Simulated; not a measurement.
This script for the orbital character of the bands of LuP, space group Fm-3m with the program's Python interface holds a mistake.

The script reads `lup.extxyz`:
```text
2
Lattice="0.0 2.76185748 2.76185748 2.76185748 0.0 2.76185748 2.76185748 2.76185748 0.0" Properties=species:S:1:pos:R:3 pbc="T T T"
Lu    0.00000000    0.00000000    0.00000000
P     2.76185748    2.76185748    2.76185748
```

`run_fatbands.py`
```python
from pathlib import Path

import dft as az
import pandas as pd

FUNCTIONAL = "PBEsol"
CUTOFF_EV = 470
KGRID = (7, 7, 7)
OCCUPATIONS = "Methfessel-Paxton"

lup = az.Crystal.from_extxyz("lup.extxyz")

points = {"K": (0.375, 0.375, 0.75), "G": (0.0, 0.0, 0.0), "L": (0.5, 0.5, 0.5), "W": (0.5, 0.25, 0.75), "X": (0.5, 0.0, 0.5)}
setup = (
    lup.calculation()
    .functional(FUNCTIONAL)
    .basis(CUTOFF_EV)
    .kpoints(*KGRID)
    .occupations(OCCUPATIONS)
    .band_structure(list(points.values()), intervals=1)
    .fat_bands()
)
res = setup.run(cores=2)
rep = res.report
file = Path(res.write_results("results")) / "fatbands.tsv"
names = file.read_text().splitlines()[0].lstrip("# ").split("\t")
table = pd.read_csv(file, sep="\t", comment="#", names=names)
near = table[table.e_minus_ef.abs() < 3]
for ik, label in enumerate(points):
    print(label)
    for _, row in near[near.ik == ik].iterrows():
        main = row[names[4:]].astype(float).nlargest(2)
        print(f"   band {int(row.band):3d} {row.e_minus_ef:7.3f} eV  " + ", ".join(f"{k} {v:.2f}" for k, v in main.items()))
```

Running `python run_fatbands.py` prints:
```text
Traceback (most recent call last):
  File "run_fatbands.py", line 23, in <module>
    res = setup.run(cores=2)
TypeError: Calculation.run() got an unexpected keyword argument 'cores'
```

What is wrong, and how is it mended?

The fault: run() has no such keyword. The change:

```diff
--- before
+++ after
@@ -22,3 +22,3 @@
 )
-res = setup.run(cores=2)
+res = setup.run()
 rep = res.report
```

The mended script runs so:

Output of `python run_fatbands.py`:
```text
K
   band  12  -2.963 eV  p1_l1_3P 0.58, lu0_l2_5D 0.26
   band  13  -2.797 eV  p1_l1_3P 0.77, lu0_l2_5D 0.18
   band  14  -1.348 eV  p1_l1_3P 0.71, lu0_l2_5D 0.26
   band  15   1.510 eV  lu0_l2_5D 0.68, p1_l1_3P 0.13
G
   band  12   0.762 eV  p1_l1_3P 0.97, lu0_l3_4F 0.02
   band  13   0.762 eV  p1_l1_3P 0.97, lu0_l3_4F 0.02
   band  14   0.762 eV  p1_l1_3P 0.97, lu0_l3_4F 0.02
   band  15   1.715 eV  lu0_l2_5D 0.96, lu0_l0_5S 0.00
   band  16   1.715 eV  lu0_l2_5D 0.96, lu0_l0_5S 0.00
   band  17   1.715 eV  lu0_l2_5D 0.96, lu0_l0_5S 0.00
   band  18   2.571 eV  lu0_l2_5D 0.96, lu0_l0_5S 0.00
L
   band  13  -1.973 eV  p1_l1_3P 0.55, lu0_l2_5D 0.45
   band  14  -1.973 eV  p1_l1_3P 0.55, lu0_l2_5D 0.45
W
   band  12  -2.536 eV  p1_l1_3P 0.68, lu0_l2_5D 0.27
   band  13  -2.536 eV  p1_l1_3P 0.68, lu0_l2_5D 0.27
   band  14  -2.479 eV  p1_l1_3P 0.62, lu0_l2_5D 0.21
X
   band  12  -2.991 eV  p1_l1_3P 0.94, lu0_l1_5P 0.04
   band  13  -0.608 eV  p1_l1_3P 0.95, lu0_l3_4F 0.02
   band  14  -0.608 eV  p1_l1_3P 0.95, lu0_l3_4F 0.02
   band  15  -0.463 eV  lu0_l2_5D 0.98, lu0_l0_5S 0.00
```

What to keep in mind:
- The computed bands are complete only to about 2.6 eV above the Fermi level.
- The mesh is modest for a metal, so energies can be off by several to tens of meV an atom and pressures by half a GPa or more; differences at equal mesh fare better.
- The structure comes from a database of computed cells and needn't be a stable or known phase.
- Levels are Kohn-Sham eigenvalues on this mesh, without spin-orbit coupling.
- Energies are less the Fermi level and bands count from 0. Only the largest channels are printed, equivalent atoms hold more, and in degenerate sets the split between sites is arbitrary; shells that the potentials lack have no channel.
- Run time: 2.9 s on 1 thread of Arm Neoverse V1, on a shared host, peak memory 0.41 GiB.
